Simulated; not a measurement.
**ClF4HOW: a spread of methods and bases**

Aim: run ClF4HOW under a spread of inputs, and see what each costs and gives.

Program: an electronic-structure code, Gaussian basis. Level of theory: the settings change from run to run. These are calculated values, not measurements.

## Step 1: The molecule

The structure was relaxed beforehand with PBE0-D4 in a triple-zeta def2 set. W takes a core potential in def2 sets; no spin-orbit term is included.

SMILES `[OH][W]([F])([F])([F])([F])[Cl]`, 8 atoms, charge 0, spin multiplicity 1.

Atoms are counted from 1 here; the program's logs count them from 0.

Bond lengths: O1–W2 1.836 Å, O1–H8 0.959 Å, W2–F3 1.847 Å, W2–F4 1.847 Å, W2–F5 1.845 Å, W2–F6 1.862 Å, W2–Cl7 2.269 Å. Angles: W2–O1–H8 142.7°, O1–W2–F3 92.6°, O1–W2–F4 92.5°, O1–W2–F5 172.0°, O1–W2–F6 86.9°, O1–W2–Cl7 94.4°, F3–W2–F4 174.8°, F3–W2–F5 87.4°, F3–W2–F6 89.7°, F3–W2–Cl7 90.2°, F4–W2–F5 87.4°, F4–W2–F6 89.7°, F4–W2–Cl7 90.2°, F5–W2–F6 85.1°, F5–W2–Cl7 93.6°, F6–W2–Cl7 178.7°.

## Step 2: B3LYP/def2-SVPD

in.yaml

```yaml
crystal:
  periodic: [false, false, false]
  atoms:
    - {symbol: O, position_ang: [-0.398659, -1.432869, 0.401801]}
    - {symbol: W, position_ang: [0.122902, 0.247923, -0.120257]}
    - {symbol: F, position_ang: [1.397573, 0.356102, 1.211373]}
    - {symbol: F, position_ang: [-1.123996, 0.301561, -1.481181]}
    - {symbol: F, position_ang: [0.469497, 2.024336, -0.479976]}
    - {symbol: F, position_ang: [-1.155915, 0.903174, 1.063848]}
    - {symbol: Cl, position_ang: [1.693950, -0.501730, -1.576004]}
    - {symbol: H, position_ang: [-1.005363, -1.898498, 0.980397]}
basis:
  gaussian: {orbitals: def2-SVPD}
hamiltonian: {xc: {name: B3LYP}}
output: {forces: true}
```

Launch:

```
dft run in.yaml --threads 4 --pin off --events-out ev --progress --plain --max-ram 11315MiB
```

The program printed:

```text
Functional definition: B3LYP
  name "B3LYP"
  cite "Stephens, Devlin, Chabalowski & Frisch, J. Phys. Chem. 98, 11623 (1994) doi:10.1021/j100096a001"
  cite "Becke, Phys. Rev. A 38, 3098 (1988) doi:10.1103/PhysRevA.38.3098"
  cite "Lee, Yang & Parr, Phys. Rev. B 37, 785 (1988) doi:10.1103/PhysRevB.37.785"
  cite "Vosko, Wilk & Nusair, Can. J. Phys. 58, 1200 (1980) doi:10.1139/p80-159"
  parameter a0 = 0.2
  parameter ax = 0.72
  parameter ac = 0.81
  exchange = (1 - a0 - ax)*slater_x + ax*b88_x + a0*exact_x
  correlation = (1 - ac)*vwn_rpa_c + ac*lyp_c
1621 factors; their error is unknown
mean field evaluation 1: about -27257.2372 eV, gradient 9.9e1 eV
mean field evaluation 2: about -27076.6985 eV, gradient 3.1e2 eV
mean field evaluation 4: about -27272.5317 eV, gradient 3.0e1 eV
mean field evaluation 8: about -27274.0429 eV, gradient 1.4e-1 eV
mean field evaluation 16: about -27274.2017 eV, gradient 5.9e-4 eV
mean field -27274.20174923 eV, -1002.3084271663 hartree, gradient 3.3e-5 eV, S^2 0.000000; 0 other end points of the search recorded, 0 dependent functions left out
the calculation of the forces begins
reference -27274.20204619 eV, -1002.3084380795 hartree; 38, 38 occupied and 147, 147 virtual orbitals, 1621 factors
Total energy: -27274.20204619 eV, -1002.3084380795 hartree
Atom 0 at    -0.398659    -1.432869     0.401801 Å, force    -0.145046    -0.625468     0.150694 eV/Å
Atom 1 at     0.122902     0.247923    -0.120257 Å, force     0.223419    -0.254312    -0.204932 eV/Å
Atom 2 at     1.397573     0.356102     1.211373 Å, force     0.629363     0.050033     0.664429 eV/Å
Atom 3 at    -1.123996     0.301561    -1.481181 Å, force    -0.620184     0.025689    -0.673347 eV/Å
Atom 4 at     0.469497     2.024336    -0.479976 Å, force     0.173919     0.922659    -0.183664 eV/Å
Atom 5 at    -1.155915     0.903174     1.063848 Å, force    -0.590820     0.291413     0.547955 eV/Å
Atom 6 at     1.693950    -0.501730    -1.576004 Å, force     0.484570    -0.221299    -0.450235 eV/Å
Atom 7 at    -1.005363    -1.898498     0.980397 Å, force    -0.155221    -0.188714     0.149101 eV/Å
Dipole moment:    -0.174798    -0.615435     0.176321 e Å
```

Wall time 4.5 s (4 threads of AMD EPYC 7R43, shared host); peak memory 0.64 GiB.

Largest force 0.957 eV/Å, dipole 3.19 D.

## Step 3: BHLYP/def2-mTZVPP

Options: multiplicity 3, high accuracy.

in.yaml: that of step 2 with these lines changed.

```diff
@@ -12,4 +12,6 @@
 basis:
-  gaussian: {orbitals: def2-SVPD}
-hamiltonian: {xc: {name: B3LYP}}
+  gaussian: {orbitals: def2-mTZVPP}
+magnetization: {spin_polarized: true, initial_magnetization: 2}
+hamiltonian: {xc: {name: BHLYP}}
+accuracy: high
 output: {forces: true}
```

Launched as before.

The program printed:

```text
Functional definition: BHLYP
  name "BHLYP"
  cite "Becke, J. Chem. Phys. 98, 1372 (1993) doi:10.1063/1.464304"
  cite "Becke, Phys. Rev. A 38, 3098 (1988) doi:10.1103/PhysRevA.38.3098"
  cite "Lee, Yang & Parr, Phys. Rev. B 37, 785 (1988) doi:10.1103/PhysRevB.37.785"
  parameter a = 0.5
  exchange = (1 - a)*b88_x + a*exact_x
  correlation = lyp_c
3714 factors; integrals over basis functions are off by at most 1.6e-8 eV
mean field evaluation 1: about -27266.6035 eV, gradient 6.1e1 eV
mean field evaluation 2: about -27226.8595 eV, gradient 1.2e2 eV
mean field evaluation 4: about -27277.8752 eV, gradient 5.8e0 eV
mean field evaluation 8: about -27278.0533 eV, gradient 7.4e-1 eV
mean field evaluation 16: about -27278.0561 eV, gradient 1.0e-2 eV
mean field evaluation 32: about -27278.2864 eV, gradient 1.5e-4 eV
mean field -27278.28642109 eV, -1002.4585360884 hartree, gradient 2.3e-8 eV, S^2 2.008590; 6 other end points of the search recorded, 0 dependent functions left out
the calculation of the forces begins
reference -27278.28644975 eV, -1002.4585371416 hartree; 39, 37 occupied and 149, 151 virtual orbitals, 3714 factors
Total energy: -27278.28644975 eV, -1002.4585371416 hartree
Atom 0 at    -0.398659    -1.432869     0.401801 Å, force    -0.105136    -1.157864     0.123218 eV/Å
Atom 1 at     0.122902     0.247923    -0.120257 Å, force    -4.072519     1.521066     3.780804 eV/Å
Atom 2 at     1.397573     0.356102     1.211373 Å, force     2.212790    -0.042736     1.302492 eV/Å
Atom 3 at    -1.123996     0.301561    -1.481181 Å, force    -1.151928    -0.113847    -2.291312 eV/Å
Atom 4 at     0.469497     2.024336    -0.479976 Å, force     0.537056     0.487179    -0.514041 eV/Å
Atom 5 at    -1.155915     0.903174     1.063848 Å, force    -0.683042     0.327527     0.633277 eV/Å
Atom 6 at     1.693950    -0.501730    -1.576004 Å, force     2.954057    -1.337416    -2.738394 eV/Å
Atom 7 at    -1.005363    -1.898498     0.980397 Å, force     0.308723     0.316092    -0.296044 eV/Å
Dipole moment:     0.566062    -0.949642    -0.510515 e Å
```

Wall time 44 s (4 threads of AMD EPYC 7R43, shared host); peak memory 1.6 GiB.

Largest force 5.761 eV/Å, dipole 5.85 D, ⟨S²⟩ 2.009.

## Step 4: wB97/def2-mTZVPP

in.yaml: that of step 3 with these lines changed.

```diff
@@ -13,5 +13,3 @@
   gaussian: {orbitals: def2-mTZVPP}
-magnetization: {spin_polarized: true, initial_magnetization: 2}
-hamiltonian: {xc: {name: BHLYP}}
-accuracy: high
+hamiltonian: {xc: {name: wB97}}
 output: {forces: true}
```

Same command.

The program printed:

```text
Functional definition: wB97
  name "wB97"
  cite "Chai & Head-Gordon, J. Chem. Phys. 128, 084106 (2008) doi:10.1063/1.2834918"
  cite "Becke, J. Chem. Phys. 107, 8554 (1997) doi:10.1063/1.475007"
  parameter omega = 0.4/bohr
  parameter cx1 = 1.13116
  parameter cx2 = -2.74915
  parameter cx3 = 12.0900
  parameter cx4 = -5.71642
  parameter css1 = -2.55352
  parameter css2 = 11.8926
  parameter css3 = -26.9452
  parameter css4 = 17.0927
  parameter cos1 = 3.99051
  parameter cos2 = -17.0066
  parameter cos3 = 1.07292
  parameter cos4 = 8.88211
  # The coefficients of nought are those of the uniform gas.
  exchange = spin_sum(e_x_unif_sr(omega)*poly(b97_u_x, 1, cx1, cx2, cx3, cx4)) + exact_x_lr(omega)
  correlation = spin_sum(e_c_pw_same_spin*poly(b97_u_same, 1, css1, css2, css3, css4))
      + integral(e_c_pw_opposite_spin*poly(b97_u_opposite, 1, cos1, cos2, cos3, cos4))
1421 factors; their error is unknown
531 factors; integrals over basis functions are off by at most 1.4e-5 eV
mean field evaluation 1: about -27275.0981 eV, gradient 9.3e1 eV
mean field evaluation 2: about -27239.7850 eV, gradient 1.8e2 eV
mean field evaluation 4: about -27289.2631 eV, gradient 6.6e0 eV
mean field evaluation 8: about -27289.3374 eV, gradient 7.6e-1 eV
mean field evaluation 16: about -27289.3268 eV, gradient 6.3e-4 eV
mean field -27289.32675581 eV, -1002.8642609060 hartree, gradient 2.6e-5 eV, S^2 0.000000; 0 other end points of the search recorded, 0 dependent functions left out
the calculation of the forces begins
reference -27289.32674705 eV, -1002.8642605841 hartree; 38, 38 occupied and 150, 150 virtual orbitals, 1421 factors
Total energy: -27289.32674705 eV, -1002.8642605841 hartree
Atom 0 at    -0.398659    -1.432869     0.401801 Å, force    -0.043732    -0.489925     0.052797 eV/Å
Atom 1 at     0.122902     0.247923    -0.120257 Å, force    -0.004808    -0.258737     0.009236 eV/Å
Atom 2 at     1.397573     0.356102     1.211373 Å, force     0.406204     0.057986     0.397372 eV/Å
Atom 3 at    -1.123996     0.301561    -1.481181 Å, force    -0.368494     0.044011    -0.433429 eV/Å
Atom 4 at     0.469497     2.024336    -0.479976 Å, force     0.093662     0.582087    -0.101944 eV/Å
Atom 5 at    -1.155915     0.903174     1.063848 Å, force    -0.360869     0.194930     0.334593 eV/Å
Atom 6 at     1.693950    -0.501730    -1.576004 Å, force     0.349153    -0.168783    -0.324519 eV/Å
Atom 7 at    -1.005363    -1.898498     0.980397 Å, force    -0.071114     0.038431     0.065894 eV/Å
Dipole moment:    -0.225451    -0.576305     0.222949 e Å
```

Run time: 6.5 s. Hardware: 4 threads of AMD EPYC 7R43, shared host; peak memory 0.48 GiB.

Largest force 0.598 eV/Å, dipole 3.16 D.

## Step 5: B2PLYP/def2-SVPD

in.yaml: that of step 4 with these lines changed.

```diff
@@ -12,4 +12,4 @@
 basis:
-  gaussian: {orbitals: def2-mTZVPP}
-hamiltonian: {xc: {name: wB97}}
+  gaussian: {orbitals: def2-SVPD}
+hamiltonian: {xc: {name: B2PLYP}}
 output: {forces: true}
```

Same command.

The program printed:

```text
Functional definition: B2PLYP
  name "B2PLYP"
  cite "Grimme, J. Chem. Phys. 124, 034108 (2006) doi:10.1063/1.2148954"
  cite "Becke, Phys. Rev. A 38, 3098 (1988) doi:10.1103/PhysRevA.38.3098"
  cite "Lee, Yang & Parr, Phys. Rev. B 37, 785 (1988) doi:10.1103/PhysRevB.37.785"
  parameter a = 0.53
  parameter c = 0.27
  exchange = (1 - a)*b88_x + a*exact_x
  correlation = (1 - c)*lyp_c + c*(mp2_os + mp2_ss)
1749 factors; integrals over basis functions are off by at most 7.7e-4 eV
mean field evaluation 1: about -27227.5983 eV, gradient 8.9e1 eV
mean field evaluation 2: about -27227.8235 eV, gradient 9.0e1 eV
mean field evaluation 4: about -27241.1005 eV, gradient 2.2e1 eV
mean field evaluation 8: about -27241.9298 eV, gradient 5.8e-1 eV
mean field evaluation 16: about -27241.9704 eV, gradient 6.6e-4 eV
mean field -27241.97041476 eV, -1001.1239474718 hartree, gradient 7.4e-6 eV, S^2 0.000000; 0 other end points of the search recorded, 0 dependent functions left out
10 core orbitals not correlated: weight in the atoms' cores, before any rotation towards them, 1.000 or more for the frozen orbitals, at most 0.000 for the correlated occupied ones
reference -27241.97060395 eV, -1001.1239544242 hartree; 28, 28 occupied and 147, 147 virtual orbitals, 1749 factors
second order -52.18301417 eV of doubles, -0.00000000 eV of singles
the calculation of the forces begins
Total energy: -27256.06001777 eV, -1001.6417308322 hartree
Atom 0 at    -0.398659    -1.432869     0.401801 Å, force    -0.136868    -0.665380     0.143799 eV/Å
Atom 1 at     0.122902     0.247923    -0.120257 Å, force     0.259870    -0.258096    -0.238981 eV/Å
Atom 2 at     1.397573     0.356102     1.211373 Å, force     0.688209     0.049828     0.717037 eV/Å
Atom 3 at    -1.123996     0.301561    -1.481181 Å, force    -0.668789     0.023160    -0.735490 eV/Å
Atom 4 at     0.469497     2.024336    -0.479976 Å, force     0.190716     0.970009    -0.200342 eV/Å
Atom 5 at    -1.155915     0.903174     1.063848 Å, force    -0.622870     0.308117     0.577633 eV/Å
Atom 6 at     1.693950    -0.501730    -1.576004 Å, force     0.461583    -0.216433    -0.428814 eV/Å
Atom 7 at    -1.005363    -1.898498     0.980397 Å, force    -0.171851    -0.211205     0.165159 eV/Å
Dipole moment:    -0.183344    -0.627251     0.184560 e Å
```

It took 15 s on 4 threads of AMD EPYC 7R43, shared host; peak memory 0.73 GiB.

Largest force 1.009 eV/Å, dipole 3.26 D.

(Continued in part 2 of 2.)
